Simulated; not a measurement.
**C₃H₁₀NTa: reading failed and doubtful runs**

Aim: try 5 inputs for C₃H₁₀NTa as typed, read how each ends, and find what has to change.

The runs use an electronic-structure code, Gaussian basis; the settings change from run to run.

### 1 The molecule

An earlier PBE0-D4 in a triple-zeta def2 set relaxation fixed the geometry. Ta takes a core potential in def2 sets; no spin-orbit term is included.

SMILES `[CH3][Ta]([CH3])([CH3])=[NH]`, 15 atoms, charge 0, spin multiplicity 1.

Atoms are counted from 1 here; the program's logs count them from 0.

Bond lengths: C1–Ta2 2.163 Å, C1–H6 1.095 Å, C1–H7 1.099 Å, C1–H8 1.095 Å, Ta2–C3 2.163 Å, Ta2–C4 2.163 Å, Ta2–N5 1.761 Å, C3–H9 1.095 Å, C3–H10 1.095 Å, C3–H11 1.099 Å, C4–H12 1.096 Å, C4–H13 1.099 Å, C4–H14 1.095 Å, N5–H15 1.006 Å. Angles: Ta2–C1–H6 112.0°, Ta2–C1–H7 110.0°, Ta2–C1–H8 111.8°, H6–C1–H7 107.9°, H6–C1–H8 107.1°, H7–C1–H8 107.9°, C1–Ta2–C3 111.8°, C1–Ta2–C4 111.8°, C1–Ta2–N5 107.0°, C3–Ta2–C4 111.9°, C3–Ta2–N5 107.0°, C4–Ta2–N5 107.0°, Ta2–C3–H9 112.0°, Ta2–C3–H10 111.8°, Ta2–C3–H11 110.0°, H9–C3–H10 107.1°, H9–C3–H11 107.9°, H10–C3–H11 107.9° and more.

### 2 Attempt 1

The input, in.yaml:

```yaml
crystal:
  periodic: [false, false, false]
  atoms:
    - {symbol: C, position_ang: [-1.823054, 0.997041, 0.297538]}
    - {symbol: Ta, position_ang: [0.083050, 0.120589, -0.230790]}
    - {symbol: C, position_ang: [1.590725, 0.506469, 1.272063]}
    - {symbol: C, position_ang: [-0.095752, -1.990488, -0.668939]}
    - {symbol: N, position_ang: [0.618793, 0.909234, -1.710796]}
    - {symbol: H, position_ang: [-2.570213, 0.860552, -0.491550]}
    - {symbol: H, position_ang: [-2.209894, 0.529860, 1.214417]}
    - {symbol: H, position_ang: [-1.739083, 2.074227, 0.478210]}
    - {symbol: H, position_ang: [1.729649, 1.578525, 1.447968]}
    - {symbol: H, position_ang: [2.565789, 0.098764, 0.983882]}
    - {symbol: H, position_ang: [1.298670, 0.042214, 2.224814]}
    - {symbol: H, position_ang: [-0.834070, -2.180449, -1.455664]}
    - {symbol: H, position_ang: [-0.413978, -2.535188, 0.231394]}
    - {symbol: H, position_ang: [0.852449, -2.422021, -1.006761]}
    - {symbol: H, position_ang: [0.925118, 1.359870, -2.556386]}
basis:
  gaussian: {orbitals: def2-TZVPD}
total_charge: -1
magnetization: {spin_polarized: true, initial_magnetization: 1}
hamiltonian: {xc: {name: wB97M-V}}
```

Started as:

```sh
$ dft run in.yaml --threads 4 --pin off --events-out ev --progress --plain --max-ram 11315MiB
```

Output:

```text
Functional definition: wB97M-V
  name "wB97M-V"
  cite "Mardirossian & Head-Gordon, J. Chem. Phys. 144, 214110 (2016) doi:10.1063/1.4952647"
  cite "Becke, J. Chem. Phys. 107, 8554 (1997) doi:10.1063/1.475007"
  cite "Vydrov & Van Voorhis, J. Chem. Phys. 133, 244103 (2010) doi:10.1063/1.3521275"
  # Of w^i u^j: cxij and so on, Table III.
  parameter omega = 0.3/bohr
  parameter cx = 0.15
  parameter cx01 = 1.007
  parameter cx10 = 0.259
  parameter css00 = 0.443
  parameter css04 = -1.437
  parameter css10 = -4.535
  parameter css20 = -3.390
  parameter css43 = 4.278
  parameter cos00 = 1.000
  parameter cos10 = 1.358
  parameter cos20 = 2.924
  parameter cos21 = -8.812
  parameter cos60 = -1.390
  parameter cos61 = 9.142
  parameter b = 6.0
  parameter c = 0.01
  gx(w, u) = 1 - cx + cx01*u + cx10*w
  gss(w, u) = css00 + css04*u^4 + css10*w + css20*w^2 + css43*w^4*u^3
  gos(w, u) = cos00 + cos10*w + (cos20 + cos21*u)*w^2 + (cos60 + cos61*u)*w^6
  exchange = spin_sum(e_x_unif_sr(omega)*gx(b97_w, b97_u_x)) + cx*exact_x_sr(omega) + exact_x_lr(omega)
  correlation = spin_sum(e_c_pw_mod_same_spin*gss(b97_w, b97_u_same))
      + integral(e_c_pw_mod_opposite_spin*gos(b97_w_opposite, b97_u_opposite)) + vv10(b, c)
1595 factors; their error is unknown
615 factors; integrals over basis functions are off by at most 3.9e-6 eV
mean field evaluation 1: about -6300.2442 eV, gradient 5.2e1 eV
mean field evaluation 2: about -6285.2846 eV, gradient 8.2e1 eV
mean field evaluation 4: about -6311.9349 eV, gradient 3.9e0 eV
mean field evaluation 8: about -6312.0629 eV, gradient 3.5e-1 eV
mean field evaluation 16: about -6312.0718 eV, gradient 6.1e-2 eV
mean field evaluation 32: about -6312.7411 eV, gradient 1.5e-4 eV
Error: SIGTERM received: run cancelled behind 63 evaluations of the mean field
```

Wall time 8.4 min (4 threads of Arm Neoverse V1, shared host).

Diagnosis: The job was cancelled at its limit on wall time, after 63 evaluations of the mean field. What it printed up to there is unfinished. The size of the job: 15 atoms, 281 basis functions. What to do: restart with a longer limit. The input also asks for charge -1 and multiplicity 2, not those of the species named; set them back first.

### 3 Attempt 2

The input, in.yaml:

```yaml
crystal:
  periodic: [false, false, false]
  atoms:
    - {symbol: C, position_ang: [-2.041820, 1.116686, 0.333243]}
    - {symbol: Ta, position_ang: [0.093016, 0.135060, -0.258485]}
    - {symbol: C, position_ang: [1.781612, 0.567245, 1.424710]}
    - {symbol: C, position_ang: [-0.107242, -2.229346, -0.749211]}
    - {symbol: N, position_ang: [0.693048, 1.018342, -1.916091]}
    - {symbol: H, position_ang: [-2.878638, 0.963818, -0.550535]}
    - {symbol: H, position_ang: [-2.475081, 0.593443, 1.360147]}
    - {symbol: H, position_ang: [-1.947773, 2.323134, 0.535595]}
    - {symbol: H, position_ang: [1.937207, 1.767948, 1.621725]}
    - {symbol: H, position_ang: [2.873684, 0.110615, 1.101948]}
    - {symbol: H, position_ang: [1.454510, 0.047279, 2.491792]}
    - {symbol: H, position_ang: [-0.934159, -2.442103, -1.630343]}
    - {symbol: H, position_ang: [-0.463656, -2.839411, 0.259161]}
    - {symbol: H, position_ang: [0.954743, -2.712663, -1.127572]}
    - {symbol: H, position_ang: [1.036132, 1.523055, -2.863152]}
basis:
  gaussian: {orbitals: ANO-RCC-VTZP, fitting: {mean_field: cc-pVTZ-jkfit}}
hamiltonian: {xc: {name: B3LYP}, dispersion: d3bj}
```

Launched as before.

Output:

```text
Functional definition: B3LYP
  name "B3LYP"
  cite "Stephens, Devlin, Chabalowski & Frisch, J. Phys. Chem. 98, 11623 (1994) doi:10.1021/j100096a001"
  cite "Becke, Phys. Rev. A 38, 3098 (1988) doi:10.1103/PhysRevA.38.3098"
  cite "Lee, Yang & Parr, Phys. Rev. B 37, 785 (1988) doi:10.1103/PhysRevB.37.785"
  cite "Vosko, Wilk & Nusair, Can. J. Phys. 58, 1200 (1980) doi:10.1139/p80-159"
  parameter a0 = 0.2
  parameter ax = 0.72
  parameter ac = 0.81
  exchange = (1 - a0 - ax)*slater_x + ax*b88_x + a0*exact_x
  correlation = (1 - ac)*vwn_rpa_c + ac*lyp_c
Error: <dir> the basis set cc-pVTZ-JKFIT has no functions for Ta
```

Wall time 0.2 s (4 threads of Arm Neoverse V1, shared host).

What is wrong: Refused before any calculation. The fitting set named has no entry for an element of this molecule. Cure: leave the fitting key out, or name a set that covers all elements and suits the basis. Its coordinates are also moved off the relaxed structure.

### 4 Attempt 3

The input, in.yaml:

```yaml
crystal:
  periodic: [false, false, false]
  atoms:
    - {symbol: C, position_ang: [-1.823054, 0.997041, 0.297538]}
    - {symbol: Ta, position_ang: [0.083050, 0.120589, -0.230790]}
    - {symbol: C, position_ang: [1.590725, 0.506469, 1.272063]}
    - {symbol: C, position_ang: [-0.095752, -1.990488, -0.668939]}
    - {symbol: N, position_ang: [0.618793, 0.909234, -1.710796]}
    - {symbol: H, position_ang: [-2.570213, 0.860552, -0.491550]}
    - {symbol: H, position_ang: [-2.209894, 0.529860, 1.214417]}
    - {symbol: H, position_ang: [-1.739083, 2.074227, 0.478210]}
    - {symbol: H, position_ang: [1.729649, 1.578525, 1.447968]}
    - {symbol: H, position_ang: [2.565789, 0.098764, 0.983882]}
    - {symbol: H, position_ang: [1.298670, 0.042214, 2.224814]}
    - {symbol: H, position_ang: [-0.834070, -2.180449, -1.455664]}
    - {symbol: H, position_ang: [-0.413978, -2.535188, 0.231394]}
    - {symbol: H, position_ang: [0.852449, -2.422021, -1.006761]}
    - {symbol: H, position_ang: [0.925118, 1.359870, -2.556386]}
basis:
  gaussian: {orbitals: def2-TZVP}
hamiltonian: {xc: {name: HF}}
correlation: {method: mp2, frozen_orbitals: {C: 9}}
output: {forces: true}
```

Same command.

Output:

```text
Functional definition: HF
  name "HF"
  cite "Fock, Z. Phys. 61, 126 (1930) doi:10.1007/BF01340294"
  parent pbe
  exchange = exact_x
  correlation = 0
Error: "frozen_orbitals" has no count for Ta
```

It took 0.05 s on 4 threads of Arm Neoverse V1, shared host.

What is wrong: The program refused the input. Frozen orbitals are typed for one element alone, and the program wants a count for each. Cure: leave frozen_orbitals out, or give every element a count that its core really has.

### 5 Attempt 4

The input, in.yaml:

```yaml
crystal:
  periodic: [false, false, false]
  atoms:
    - {symbol: C, position_ang: [-1.823054, 0.997041, 0.297538]}
    - {symbol: Ta, position_ang: [0.083050, 0.120589, -0.230790]}
    - {symbol: C, position_ang: [1.590725, 0.506469, 1.272063]}
    - {symbol: C, position_ang: [-0.095752, -1.990488, -0.668939]}
    - {symbol: N, position_ang: [0.618793, 0.909234, -1.710796]}
    - {symbol: H, position_ang: [-2.570213, 0.860552, -0.491550]}
    - {symbol: H, position_ang: [-2.209894, 0.529860, 1.214417]}
    - {symbol: H, position_ang: [-1.739083, 2.074227, 0.478210]}
    - {symbol: H, position_ang: [1.729649, 1.578525, 1.447968]}
    - {symbol: H, position_ang: [2.565789, 0.098764, 0.983882]}
    - {symbol: H, position_ang: [1.298670, 0.042214, 2.224814]}
    - {symbol: H, position_ang: [-0.834070, -2.180449, -1.455664]}
    - {symbol: H, position_ang: [-0.413978, -2.535188, 0.231394]}
    - {symbol: H, position_ang: [0.852449, -2.422021, -1.006761]}
    - {symbol: H, position_ang: [0.925118, 1.359870, -2.556386]}
basis:
  gaussian: {orbitals: def2-mTZVPP}
hamiltonian: {xc: {name: HF}}
correlation: {method: mp2, frozen_orbitals: {C: 9}}
```

Same command.

Output:

```text
Functional definition: HF
  name "HF"
  cite "Fock, Z. Phys. 61, 126 (1930) doi:10.1007/BF01340294"
  parent pbe
  exchange = exact_x
  correlation = 0
Error: "frozen_orbitals" has no count for Ta
```

Wall time 0.05 s (4 threads of Arm Neoverse V1, shared host).

**Diagnosis.** The program refused the input. Frozen orbitals are typed for one element alone, and the program wants a count for each. Cure: leave frozen_orbitals out, or give every element a count that its core really has.

### 6 Attempt 5

The input, in.yaml:

```yaml
crystal:
  periodic: [false, false, false]
  atoms:
    - {symbol: C, position_ang: [-1.823054, 0.997041, 0.297538]}
    - {symbol: Ta, position_ang: [0.083050, 0.120589, -0.230790]}
    - {symbol: C, position_ang: [1.590725, 0.506469, 1.272063]}
    - {symbol: C, position_ang: [-0.095752, -1.990488, -0.668939]}
    - {symbol: N, position_ang: [0.618793, 0.909234, -1.710796]}
    - {symbol: H, position_ang: [-2.570213, 0.860552, -0.491550]}
    - {symbol: H, position_ang: [-2.209894, 0.529860, 1.214417]}
    - {symbol: H, position_ang: [-1.739083, 2.074227, 0.478210]}
    - {symbol: H, position_ang: [1.729649, 1.578525, 1.447968]}
    - {symbol: H, position_ang: [2.565789, 0.098764, 0.983882]}
    - {symbol: H, position_ang: [1.298670, 0.042214, 2.224814]}
    - {symbol: H, position_ang: [-0.834070, -2.180449, -1.455664]}
    - {symbol: H, position_ang: [-0.413978, -2.535188, 0.231394]}
    - {symbol: H, position_ang: [0.852449, -2.422021, -1.006761]}
    - {symbol: H, position_ang: [0.925118, 1.359870, -2.556386]}
basis:
  gaussian: {orbitals: def2-SVP, point_charges: [{charge: 0.50, position_ang: [5.978, -0.301, -0.686]}]}
hamiltonian: {xc: {name: HF}}
correlation: {method: mp2, frozen_orbitals: {C: 0}}
accuracy: high
output: {forces: true}
```

Same command.

Output:

```text
Functional definition: HF
  name "HF"
  cite "Fock, Z. Phys. 61, 126 (1930) doi:10.1007/BF01340294"
  parent pbe
  exchange = exact_x
  correlation = 0
Error: "frozen_orbitals" has no count for Ta
```

It took 0.05 s on 4 threads of Arm Neoverse V1, shared host.

What is wrong: Refused before any calculation. Frozen orbitals are typed for one element alone, and the program wants a count for each. Fix: leave frozen_orbitals out, or give every element a count that its core really has, and remove the point charge.

### 7 Summary

```csv
attempt,level,ended,cause,time
1,wB97M-V/def2-TZVPD,timeout,the time limit,8.4 min
2,B3LYP/ANO-RCC-VTZP,refused,the fitting set named has no entry for an element of this molecule,0.2 s
3,MP2/def2-TZVP,refused,"frozen orbitals are typed for one element alone, and the program wants a count for each",0.05 s
4,MP2/def2-mTZVPP,refused,"frozen orbitals are typed for one element alone, and the program wants a count for each",0.05 s
5,MP2/def2-SVP,refused,"frozen orbitals are typed for one element alone, and the program wants a count for each",0.05 s
```

**Reading.** 1 timeout, 4 refused. A refusal costs next to no computing time.
